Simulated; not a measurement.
# ScBiTe3S: from a guess to a relaxed structure, part 2 of 3

Aim: relax a trial structure of ScBiTe3S and see where it ends.

DFT PBE, scalar-relativistic, plane waves, PAW.

## 4. Full relaxation

File input.yaml:

```yaml
crystal:
  lattice:
    - [6.56325795, 0.0, 0.0]
    - [-3.28162898, 5.68394812, 0.0]
    - [0.0, 0.0, 4.82560747]
  atoms:
    - { symbol: Sc, position: [0.0, 0.0, 0.0] }
    - { symbol: Bi, position: [0.66666667, 0.33333333, 0.0] }
    - { symbol: Te, position: [0.66505067, 0.83252533, 0.5] }
    - { symbol: Te, position: [0.16747467, 0.83252533, 0.5] }
    - { symbol: Te, position: [0.16747467, 0.33494933, 0.5] }
    - { symbol: S, position: [0.33333333, 0.66666667, 0.0] }
basis:
  ecutwfc: 420
kpoints:
  mp_grid: { grid: [6, 6, 8] }
hamiltonian:
  xc: pbe
scf:
  occupations: { method: gaussian, width: 0.1 }
output:
  forces: true
  stress: true
  eigenvalues: true
  write_density: true
  write_potential: true
  elf: true
  volumetric_format: npy
relax:
  adjacent_minimum: "off"
  f_tol: 0.01
  max_steps: 80
  cell: { stress_tol: 0.05 }
```

Run with:

```sh
$ dft run input.yaml --threads 1 --pin off --max-ram 2560MiB --backend cpu --events-out ev --progress --plain --runs-dir out
```

What it wrote:

```text
Warning: RAYON_NUM_THREADS=1 ignored (pool sized by the plan → 1); use --threads N
Engine: dft, x86_64-unknown-linux-gnu
Pseudopotentials: kind: paw
Pseudopotential: Sc, paw, valence charge 11, recommended cutoff 420 eV (normal), Sc.paw
Pseudopotential: Bi, paw, valence charge 15, recommended cutoff 420 eV (normal), Bi.paw
Pseudopotential: Te, paw, valence charge 16, recommended cutoff 420 eV (normal), Te.paw
Pseudopotential: S, paw, valence charge 6, recommended cutoff 420 eV (normal), S.paw
Functional definition: PBE
  parameter kappa = 0.804
  parameter beta = 0.06672455060314922
  exchange = pbe_x(kappa = kappa, mu = beta*pi^2/3)
  correlation = pbe_c(beta = beta)
Crystal: 6 atoms, lattice volume = 180.020 Å³
Basis set: ecut = 420 eV, 3521 PW (Γ), exchange–correlation on 90×90×72 points (8 copies of the dense FFT grid, shifted against one another)
Bands: 48, of which v1, the nominal top of the filled ones, is band 40 counted from 1 (39 counted from 0)
Symmetry: 12 space group operations
Space group: P-6m2 (ITA 187), of the structure as read, at distance tolerance 5.6e-5 Å
k-points: 35 of 288 (time reversal used)
Non-local potential: Sc, projectors of the file, l = 0: 3, l = 1: 2, l = 2: 3, l = 3: 1
Non-local potential: Bi, projectors of the file, l = 0: 2, l = 1: 2, l = 2: 2, l = 3: 2
Non-local potential: Te, projectors of the file, l = 0: 2, l = 1: 2, l = 2: 2, l = 3: 2
Non-local potential: S, projectors of the file, l = 0: 2, l = 1: 2, l = 2: 2
PAW form: soft (Blöchl's): semilocal exchange-correlation on the pseudo side does not see the compensation charge
PAW one-centre angular grid: Sc, 590 points (default); XC on 64 Gauss nodes
PAW one-centre angular grid: Bi, 590 points (default); XC on 64 Gauss nodes
PAW one-centre angular grid: Te, 590 points (default); XC on 64 Gauss nodes
PAW one-centre angular grid: S, 110 points (default); XC on 64 Gauss nodes
Initial density: superposition of atomic densities (neutral atoms: chi_scale 0, normalization atom), corrected by the library's trained network
Initial wavefunctions: pseudopotential atomic-orbital guess
Functional: x = pbe(κ = 0.804, μ = 0.2195149727645171), c = pbe(β = 0.06672455060314922)
SCF iter   1: F=—  HF=-36373.264148 eV  |F-HF|=—  |Δ(HF+E_count)|=         —  Δρ=2.25e-3  dr2=1.98e-2  ethr=1.77e-3  ⟨swp⟩=8.1  Hψ=7005  notcnv=0
preconditioner: auto → Kerker (q_TF=auto, 2.383 Å⁻¹)  [metal: Δε(μ)=0.004 eV  Ē_g=6.555 eV  σ=0.100 eV  W_gap=0.02  n_scr=44 (ndim 8)  ℏωp=15.7 eV  f_vac=0.000  D(μ)=6.83/eV (n_scr^D=58)]
SCF iter   2: F=—  HF=-36373.263113 eV  |F-HF|=—  |Δ(HF+E_count)|=   1.04e-3  Δρ=1.39e-3  dr2=8.36e-3  ethr=2.47e-5  ⟨swp⟩=2.0  Hψ=2103  notcnv=0
SCF iter   3: F=—  HF=-36373.263152 eV  |F-HF|=—  |Δ(HF+E_count)|=   3.92e-5  Δρ=3.66e-4  dr2=4.06e-4  ethr=1.04e-5  ⟨swp⟩=2.0  Hψ=2003  notcnv=0
SCF iter   4: F=—  HF=-36373.263095 eV  |F-HF|=—  |Δ(HF+E_count)|=   5.69e-5  Δρ=1.77e-4  dr2=1.13e-4  ethr=5.07e-7  ⟨swp⟩=2.7  Hψ=2844  notcnv=0
SCF iter   5: F=—  HF=-36373.263097 eV  |F-HF|=—  |Δ(HF+E_count)|=   1.92e-6  Δρ=3.83e-5  dr2=5.18e-6  ethr=1.41e-7  ⟨swp⟩=1.9  Hψ=1762  notcnv=0
SCF iter   6: F=—  HF=-36373.263103 eV  |F-HF|=—  |Δ(HF+E_count)|=   6.41e-6  Δρ=1.18e-5  dr2=3.58e-7  ethr=6.47e-9  ⟨swp⟩=2.0  Hψ=2167  notcnv=0
SCF iter   7: F=-36373.263103 eV  HF=-36373.263103 eV  |F-HF|=4.58e-9  |Δ(HF+E_count)|=   1.86e-7  Δρ=3.46e-6  dr2=4.54e-8  ethr=1.25e-10  ⟨swp⟩=14.7  Hψ=13035  notcnv=0
SCF 1 converged in 7 iterations: F = -36373.263103 eV  dr2 = 4.54e-8
relax step   1: F+E_penalty+E_count = -36373.26310343 eV  Δ(F+E_penalty+E_count) = +0.000e0 eV  max|allowed force component| = 3.527e-1 eV/Å  Δτ_max = 0.0000 Å  P = -3.099 GPa  Ω = 180.020 Å³  (7 SCF iters, dr2 threshold 1.00e-7 eV, accepted)
Crystal: 6 atoms, lattice volume = 165.909 Å³
Basis set: ecut = 420 eV, 3269 PW (Γ), exchange–correlation on 90×90×72 points (8 copies of the dense FFT grid, shifted against one another)
Initial density: handed on by an earlier stage of this run
Initial wavefunctions: those handed on with the density
iter 1 solved again at ethr=5.49e-4 eV; its pass at ethr=3.10e-3 eV (dr2=4.39e-1 eV) is discarded
SCF iter   1: F=—  HF=-36373.677623 eV  |F-HF|=—  |Δ(HF+E_count)|=         —  Δρ=9.46e-3  dr2=4.37e-1  ethr=5.49e-4  ⟨swp⟩=1.0  Hψ=8902  notcnv=0
preconditioner: auto → Kerker (q_TF=auto, 2.416 Å⁻¹)  [metal: Δε(μ)=0.035 eV  Ē_g=6.820 eV  σ=0.100 eV  W_gap=0.19  n_scr=44 (ndim 8)  ℏωp=16.3 eV  f_vac=0.000  D(μ)=5.35/eV (n_scr^D=44)]
SCF iter   2: F=—  HF=-36373.642757 eV  |F-HF|=—  |Δ(HF+E_count)|=   3.49e-2  Δρ=5.30e-3  dr2=1.50e-1  ethr=5.46e-4  ⟨swp⟩=2.0  Hψ=1909  notcnv=0
SCF iter   3: F=—  HF=-36373.623447 eV  |F-HF|=—  |Δ(HF+E_count)|=   1.93e-2  Δρ=6.58e-4  dr2=2.42e-3  ethr=1.88e-4  ⟨swp⟩=2.0  Hψ=2046  notcnv=0
SCF iter   4: F=—  HF=-36373.623490 eV  |F-HF|=—  |Δ(HF+E_count)|=   4.32e-5  Δρ=2.13e-4  dr2=1.05e-4  ethr=3.02e-6  ⟨swp⟩=2.0  Hψ=2115  notcnv=0
SCF iter   5: F=—  HF=-36373.623481 eV  |F-HF|=—  |Δ(HF+E_count)|=   8.76e-6  Δρ=5.28e-5  dr2=1.20e-5  ethr=1.31e-7  ⟨swp⟩=2.0  Hψ=2155  notcnv=0
SCF iter   6: F=—  HF=-36373.623484 eV  |F-HF|=—  |Δ(HF+E_count)|=   2.57e-6  Δρ=1.80e-5  dr2=1.35e-6  ethr=1.50e-8  ⟨swp⟩=2.0  Hψ=2154  notcnv=0
SCF iter   7: F=-36373.623484 eV  HF=-36373.623484 eV  |F-HF|=3.67e-8  |Δ(HF+E_count)|=   1.75e-7  Δρ=7.12e-6  dr2=1.60e-7  ethr=7.50e-10  ⟨swp⟩=12.4  Hψ=13961  notcnv=0
SCF 2 converged in 7 iterations: F = -36373.623484 eV  dr2 = 1.60e-7
relax step   2: F+E_penalty+E_count = -36373.62348377 eV  Δ(F+E_penalty+E_count) = -3.604e-1 eV  max|allowed force component| = 3.963e-1 eV/Å  Δτ_max = 0.0534 Å  P = +0.248 GPa  Ω = 165.909 Å³  energy of the carried Pulay correction = +2.184e-3 eV  (7 SCF iters, dr2 threshold 6.00e-7 eV, accepted)
Crystal: 6 atoms, lattice volume = 160.259 Å³
Basis set: ecut = 420 eV, 3107 PW (Γ), exchange–correlation on 90×90×72 points (8 copies of the dense FFT grid, shifted against one another)
iter 1 solved again at ethr=8.65e-5 eV; its pass at ethr=3.10e-3 eV (dr2=6.92e-2 eV) is discarded
SCF iter   1: F=—  HF=-36373.720284 eV  |F-HF|=—  |Δ(HF+E_count)|=         —  Δρ=4.40e-3  dr2=6.93e-2  ethr=8.65e-5  ⟨swp⟩=1.1  Hψ=9512  notcnv=0
preconditioner: auto → Kerker (q_TF=auto, 2.430 Å⁻¹)  [metal: Δε(μ)=0.019 eV  Ē_g=7.134 eV  σ=0.100 eV  W_gap=0.11  n_scr=44 (ndim 8)  ℏωp=16.6 eV  f_vac=0.002  D(μ)=5.78/eV (n_scr^D=46)]
SCF iter   2: F=—  HF=-36373.713076 eV  |F-HF|=—  |Δ(HF+E_count)|=   7.21e-3  Δρ=2.67e-3  dr2=2.73e-2  ethr=8.65e-5  ⟨swp⟩=1.0  Hψ=1680  notcnv=0
SCF iter   3: F=—  HF=-36373.708849 eV  |F-HF|=—  |Δ(HF+E_count)|=   4.23e-3  Δρ=4.02e-4  dr2=4.18e-4  ethr=3.41e-5  ⟨swp⟩=2.0  Hψ=1860  notcnv=0
SCF iter   4: F=—  HF=-36373.708905 eV  |F-HF|=—  |Δ(HF+E_count)|=   5.60e-5  Δρ=1.30e-4  dr2=7.02e-5  ethr=5.22e-7  ⟨swp⟩=2.0  Hψ=2132  notcnv=0
SCF iter   5: F=—  HF=-36373.708908 eV  |F-HF|=—  |Δ(HF+E_count)|=   2.88e-6  Δρ=5.19e-5  dr2=1.26e-5  ethr=8.77e-8  ⟨swp⟩=2.7  Hψ=2941  notcnv=0
SCF iter   6: F=—  HF=-36373.708908 eV  |F-HF|=—  |Δ(HF+E_count)|=   8.71e-7  Δρ=1.96e-5  dr2=1.23e-6  ethr=1.57e-8  ⟨swp⟩=3.0  Hψ=3222  notcnv=0
SCF iter   7: F=-36373.708909 eV  HF=-36373.708909 eV  |F-HF|=6.02e-8  |Δ(HF+E_count)|=   3.73e-7  Δρ=8.18e-6  dr2=1.94e-7  ethr=7.50e-10  ⟨swp⟩=11.9  Hψ=13683  notcnv=0
SCF 3 converged in 7 iterations: F = -36373.708909 eV  dr2 = 1.94e-7
relax step   3: F+E_penalty+E_count = -36373.70890889 eV  Δ(F+E_penalty+E_count) = -8.543e-2 eV  max|allowed force component| = 1.077e-1 eV/Å  Δτ_max = 0.0389 Å  P = +1.887 GPa  Ω = 160.259 Å³  energy of the carried Pulay correction = +3.110e-3 eV  (7 SCF iters, dr2 threshold 6.00e-7 eV, accepted)
[... 12 lines left out ...]
relax step   4: F+E_penalty+E_count = -36373.73827446 eV  Δ(F+E_penalty+E_count) = -2.937e-2 eV  max|allowed force component| = 2.051e-4 eV/Å  Δτ_max = 0.0042 Å  P = -0.052 GPa  Ω = 165.657 Å³  energy of the carried Pulay correction = +2.225e-3 eV  (7 SCF iters, dr2 threshold 6.00e-7 eV, accepted)
[... 12 lines left out ...]
relax step   5: F+E_penalty+E_count = -36373.73925037 eV  Δ(F+E_penalty+E_count) = -9.759e-4 eV  max|allowed force component| = 2.924e-3 eV/Å  Δτ_max = 0.0006 Å  P = -0.004 GPa  Ω = 165.554 Å³  energy of the carried Pulay correction = +2.241e-3 eV  (6 SCF iters, dr2 threshold 1.22e-7 eV, accepted)
Initial wavefunctions: pseudopotential atomic-orbital guess (no wavefunctions were taken with the density)
iter 1 solved again at ethr=3.04e-7 eV; its pass at ethr=3.10e-3 eV (dr2=2.43e-4 eV) is discarded
SCF iter   1: F=—  HF=-36373.735391 eV  |F-HF|=—  |Δ(HF+E_count)|=         —  Δρ=2.69e-4  dr2=5.96e-6  ethr=3.04e-7  ⟨swp⟩=3.8  Hψ=10872  notcnv=0
preconditioner: auto → Kerker (q_TF=auto, 2.417 Å⁻¹)  [metal: Δε(μ)=0.061 eV  Ē_g=6.982 eV  σ=0.100 eV  W_gap=0.31  n_scr=44 (ndim 8)  ℏωp=16.3 eV  f_vac=0.005  D(μ)=5.56/eV (n_scr^D=46)]
SCF iter   2: F=—  HF=-36373.736892 eV  |F-HF|=—  |Δ(HF+E_count)|=   1.50e-3  Δρ=1.37e-4  dr2=1.32e-6  ethr=7.45e-9  ⟨swp⟩=2.3  Hψ=2500  notcnv=0
SCF iter   3: F=—  HF=-36373.737355 eV  |F-HF|=—  |Δ(HF+E_count)|=   4.63e-4  Δρ=1.69e-5  dr2=5.93e-8  ethr=1.65e-9  ⟨swp⟩=2.7  Hψ=2829  notcnv=0
SCF iter   4: F=—  HF=-36373.737361 eV  |F-HF|=—  |Δ(HF+E_count)|=   6.05e-6  Δρ=1.14e-6  dr2=4.66e-9  ethr=7.41e-11  ⟨swp⟩=2.2  Hψ=2472  notcnv=0
SCF iter   5: F=—  HF=-36373.737361 eV  |F-HF|=—  |Δ(HF+E_count)|=   1.60e-9  Δρ=5.73e-7  dr2=1.59e-9  ethr=5.83e-12  ⟨swp⟩=2.1  Hψ=2209  notcnv=0
SCF iter   6: F=—  HF=-36373.737361 eV  |F-HF|=—  |Δ(HF+E_count)|=  8.59e-10  Δρ=2.80e-7  dr2=3.96e-10  ethr=1.99e-12  ⟨swp⟩=2.0  Hψ=2035  notcnv=0
SCF iter   7: F=-36373.737361 eV  HF=-36373.737361 eV  |F-HF|=1.46e-11  |Δ(HF+E_count)|=  1.60e-10  Δρ=7.35e-8  dr2=3.00e-11  ethr=1.00e-12  ⟨swp⟩=6.5  Hψ=9454  notcnv=0
SCF 6 converged in 7 iterations: F = -36373.737361 eV  dr2 = 3.00e-11
relax step   6: F+E_penalty+E_count = -36373.73736076 eV  Δ(F+E_penalty+E_count) = +1.890e-3 eV  max|allowed force component| = 2.899e-3 eV/Å  Δτ_max = 0.0000 Å  P = -0.009 GPa  Ω = 165.554 Å³  stress off target by 1.99e-2 GPa  SCF on the basis re-selected at this cell (its energy is not comparable with the rows above)  (7 SCF iters)
basis re-selected at this cell: Δ(F+E_penalty+E_count) = +1.890e-3 eV, ΔP = -0.006 GPa vs the last step (what re-selecting the basis moved, of the pressure what is left beyond the Pulay correction that the steps carried, after the strain that the cell walked since its last selection, with what the two solves' SCF thresholds leave and, on support functions, any second-order correction that the steps lacked; it is no measure of the basis error at this ecutwfc). This SCF's stress stands 1.99e-2 GPa from its target on what of the cell is left free (relax.cell.stress_tol is 5.00e-2 GPa) and its largest allowed force component is 2.90e-3 eV/Å (relax.f_tol is 1.00e-2 eV/Å): within both
SCF converged after 7 iterations
Free energy (F): -36373.737361 eV
Harris-Foulkes:  -36373.737361 eV  (|F-HF|=1.46e-11)
Internal energy: -36373.709540 eV  (E = F + TS)
E sigma→0 (E₀):  -36373.723450 eV
Entropy (-TS):   -0.027821 eV (-4.637 meV/atom)
Fermi energy:    9.987073 eV
--- Per-component energies (eV) ---
  E_band       = -990.794215
  E_kinetic    = 1208.662522
  E_local      = -6180.553712  (includes V_loc(G=0)·N_el)
  E_nonlocal   = -260.057465
  E_hartree    = 3229.312944
  E_xc         = -724.843687
  E_vxc        = -672.243604  (∫ρ·V_xc dr)
  E_paw        = -26204.757090  (= ΣΔE_a)
  E_vpaw       = -1545.226962  (= ΣTr[D̂ρ^β])
  E_aug_tail   = -0.001013  (compensation charges beyond the density's cutoff)
  E_ewald      = -7441.472039
  E_smearing   = -0.027821  (= −TS)
  E_closure    = -0.000000  (closes the sum)
  Σ components = -36373.737361   (vs F -36373.737361, Δ=0.00e0)
--- Forces (eV/Å), atoms counted from 1 ---
  atom   1  Sc    -0.00000000     0.00000000     0.00000000
  atom   2  Bi     0.00000000     0.00000000     0.00000000
  atom   3  Te     0.00251028     0.00144931     0.00000000
  atom   4  Te    -0.00251028     0.00144931     0.00000000
  atom   5  Te     0.00000000    -0.00289862     0.00000000
  atom   6  S      0.00000000    -0.00000000     0.00000000
  max |Σ_I F_I| component: 1.85e-17 eV/Å
--- Stress (GPa, compression-positive) ---
       -0.019871      -0.000000       0.000000
        0.000000      -0.019871       0.000000
        0.000000       0.000000       0.011296
  P = ⅓ Tr σ = -0.0095 GPa (-0.095 kbar)
--- Band table (eV; the first three rows and the last of 35) ---
  k-point 0: bands = ["-40.1400", "-27.4241", "-27.4036", "-27.4036", "-27.3434", "-27.3316", "-27.3316", "-27.3112", "-27.3112", "-27.2903", "-27.2825", "-27.2712", "-27.2712", "-27.2604", "-27.2539", "-27.2539", "-18.7800", "-18.7800", "-18.6969", "-12.7490", "-12.7229", "-12.7229", "-12.6572", "-12.6572", "-4.0652", "-1.4672", "-0.1909", "-0.1909", "-0.0616", "3.4255", "4.6655", "5.1503", "5.1503", "7.9472", "7.9472", "8.0482", "8.0482", "9.0790", "9.9540", "9.9540", "10.8725", "11.3030", "12.1824", "12.1824", "12.2523", "12.2896", "12.2896", "12.4377"]
  k-point 1: bands = ["-40.1400", "-27.4241", "-27.4036", "-27.4036", "-27.3433", "-27.3316", "-27.3316", "-27.3112", "-27.3112", "-27.2903", "-27.2825", "-27.2713", "-27.2713", "-27.2604", "-27.2539", "-27.2539", "-18.7799", "-18.7799", "-18.6977", "-12.7488", "-12.7230", "-12.7230", "-12.6572", "-12.6572", "-4.0051", "-1.5643", "-0.1836", "-0.1836", "-0.0662", "3.2510", "5.0285", "5.1940", "5.1940", "7.3737", "7.3737", "8.4979", "8.4979", "8.9089", "9.9720", "9.9720", "10.3997", "11.3709", "12.1435", "12.1435", "12.2641", "12.3851", "12.3851", "12.8553"]
  k-point 2: bands = ["-40.1400", "-27.4241", "-27.4036", "-27.4036", "-27.3430", "-27.3316", "-27.3316", "-27.3112", "-27.3112", "-27.2903", "-27.2826", "-27.2713", "-27.2713", "-27.2604", "-27.2538", "-27.2538", "-18.7797", "-18.7797", "-18.6996", "-12.7482", "-12.7231", "-12.7231", "-12.6572", "-12.6572", "-3.8367", "-1.8304", "-0.1658", "-0.1658", "-0.0650", "3.0476", "5.3212", "5.3212", "5.6500", "6.8006", "6.8006", "8.5808", "8.5808", "8.7255", "9.6479", "10.2936", "10.2936", "11.4163", "11.9833", "11.9833", "12.2931", "12.4634", "12.4634", "13.6230"]
  k-point 34: bands = ["-40.1399", "-27.3880", "-27.3869", "-27.3859", "-27.3414", "-27.3374", "-27.3367", "-27.3265", "-27.3258", "-27.3087", "-27.2739", "-27.2700", "-27.2696", "-27.2668", "-27.2666", "-27.2595", "-18.7797", "-18.7796", "-18.7023", "-12.7470", "-12.7236", "-12.7235", "-12.6575", "-12.6575", "-2.3471", "-2.3366", "-2.1672", "-0.4253", "-0.2920", "4.6398", "5.6678", "6.2618", "6.3556", "6.4371", "7.4092", "8.4480", "8.8974", "9.8637", "9.9390", "9.9767", "10.2139", "10.5453", "10.6161", "10.9444", "11.5319", "12.0007", "12.1514", "12.2260"]
--- Relaxed structure (5 steps of the walk, 5 accepted, 1 SCFs on fresh bases) ---
  F+E_penalty+E_count = -36373.73736076 eV   max|allowed force component| = 2.899e-3 eV/Å   (the final SCF, on the basis selected at the relaxed cell)
  cell:  # Å, volume = 165.5540 Å³
    - [6.096688522207672, 2.681537888371941e-9, 0.0]
    - [-3.0483442634261158, 5.279887137852082, 0.0]
    - [0.0, 0.0, 5.143054675673099]
  atoms:
    - { symbol: Sc, position: [-3.296621766965577e-17, 5.54857183611683e-17, 0.0] }
    - { symbol: Bi, position: [0.6666666666666667, 0.33333333333333337, 0.0] }
    - { symbol: Te, position: [0.6667481842437722, 0.8333740921218863, 0.5] }
    - { symbol: Te, position: [0.16662590787811377, 0.8333740921218861, 0.5] }
    - { symbol: Te, position: [0.1666259078781138, 0.3332518157562278, 0.5] }
    - { symbol: S, position: [0.3333333333333333, 0.6666666666666666, 0.0] }
```

It took 98 s on 1 thread of Intel Xeon 6975P-C (Granite Rapids), shared host; peak memory 0.62 GiB.

Step by step:

```
step  E - E(step 1) (eV/cell)  largest force component (eV/Å)  pressure (GPa)  volume (Å³)
   1                   0.0000                          0.3527           -3.10       180.02
   2                  -0.3604                          0.3963            0.25       165.91
   3                  -0.4458                          0.1077            1.89       160.26
   4                  -0.4752                          0.0002           -0.05       165.66
   5                  -0.4761                          0.0029            0.00       165.55
   6                  -0.4743                          0.0029           -0.01       165.55
```

Step 1 is the start. Step 6 repeats the geometry before it on a plane-wave basis chosen anew for that cell, so its energy need not be comparable with the rows above.

|  | before | after | change |
| --- | --- | --- | --- |
| a (Å) | 6.563 | 6.097 | -7.1 % |
| b (Å) | 6.563 | 6.097 | -7.1 % |
| c (Å) | 4.826 | 5.143 | +6.6 % |
| volume (Å³/atom) | 30.00 | 27.59 | -8.0 % |
| shortest distance (Å) | 3.062 | 3.048 | -0.5 % |
| space group (0.01 Å) | P-6m2 | P-6m2 | same |

Forces and stress were held to the start's 12 operations: a distortion of lower symmetry was not tested.

Density in a lattice plane of the grid's cell (edges 6.10 and 6.10 Å, at 0.000 of the third edge), which holds Sc and Bi and S.

Ten even steps from ' ' (0.06 e/Å³) to '@' (7.75 e/Å³):
```
%%++::                                    ::**%%
--..                                      ::==++
                                            ....
                  ....                          
              ..........                        
            ....    ....                        
          ....      ..                          
          ....  ....                            
          ........                              
                                  ......        
                              ..--====::..      
                            ::++####**--..      
                          ::++%%@@@@**--        
                        ..--**@@@@##==..        
                        ..--******--..          
                        ..::----::..            
  ....                                          
--++==::                                      ..
%%%%**::                                    ::++
@@%%++..                                  ..++%%
```
Columns run along the first of these edges and rows up along the second, over one cell in 24 and 20 even steps from the bottom left corner. Atoms in the plane (fractional): Sc at (1.00, 0.00), Bi at (0.67, 0.33), S at (0.33, 0.67).

ELF in the same plane.

Ten even steps from '0' (0.00) to '9' (0.85):
```
477300112233322211014874
873001234677654210015888
420013578999986310003666
000136899999986310001111
011368997679986311101110
112589951169985212233322
224799600389962123555543
125899635899632245566543
125899999996322455555543
125899999853234455555443
124688886422345543345443
123455542223454311135443
211222211245553131145543
111111112455541111355543
100000124555542123555542
011100025655554455556420
467631125655555555554212
888851124554444455431137
447841023333333333210377
038720011111111121102783
```
Columns run along the first of these edges and rows up along the second, over one cell in 24 and 20 even steps from the bottom left corner. Atoms in the plane (fractional): Sc at (1.00, 0.00), Bi at (0.67, 0.33), S at (0.33, 0.67).

Both are smooth fields of the valence electrons: close to the nuclei they are not physical.

Outside the cores ELF peaks at 0.87 in the shell around S, 0.8 Å from S; 0.71 on the Te–Sc line, 1.3 Å from Te; 0.61 beside Te, off the lines to its neighbours, 1.3 Å from Te.

(Part 2 of 3 ends here.)
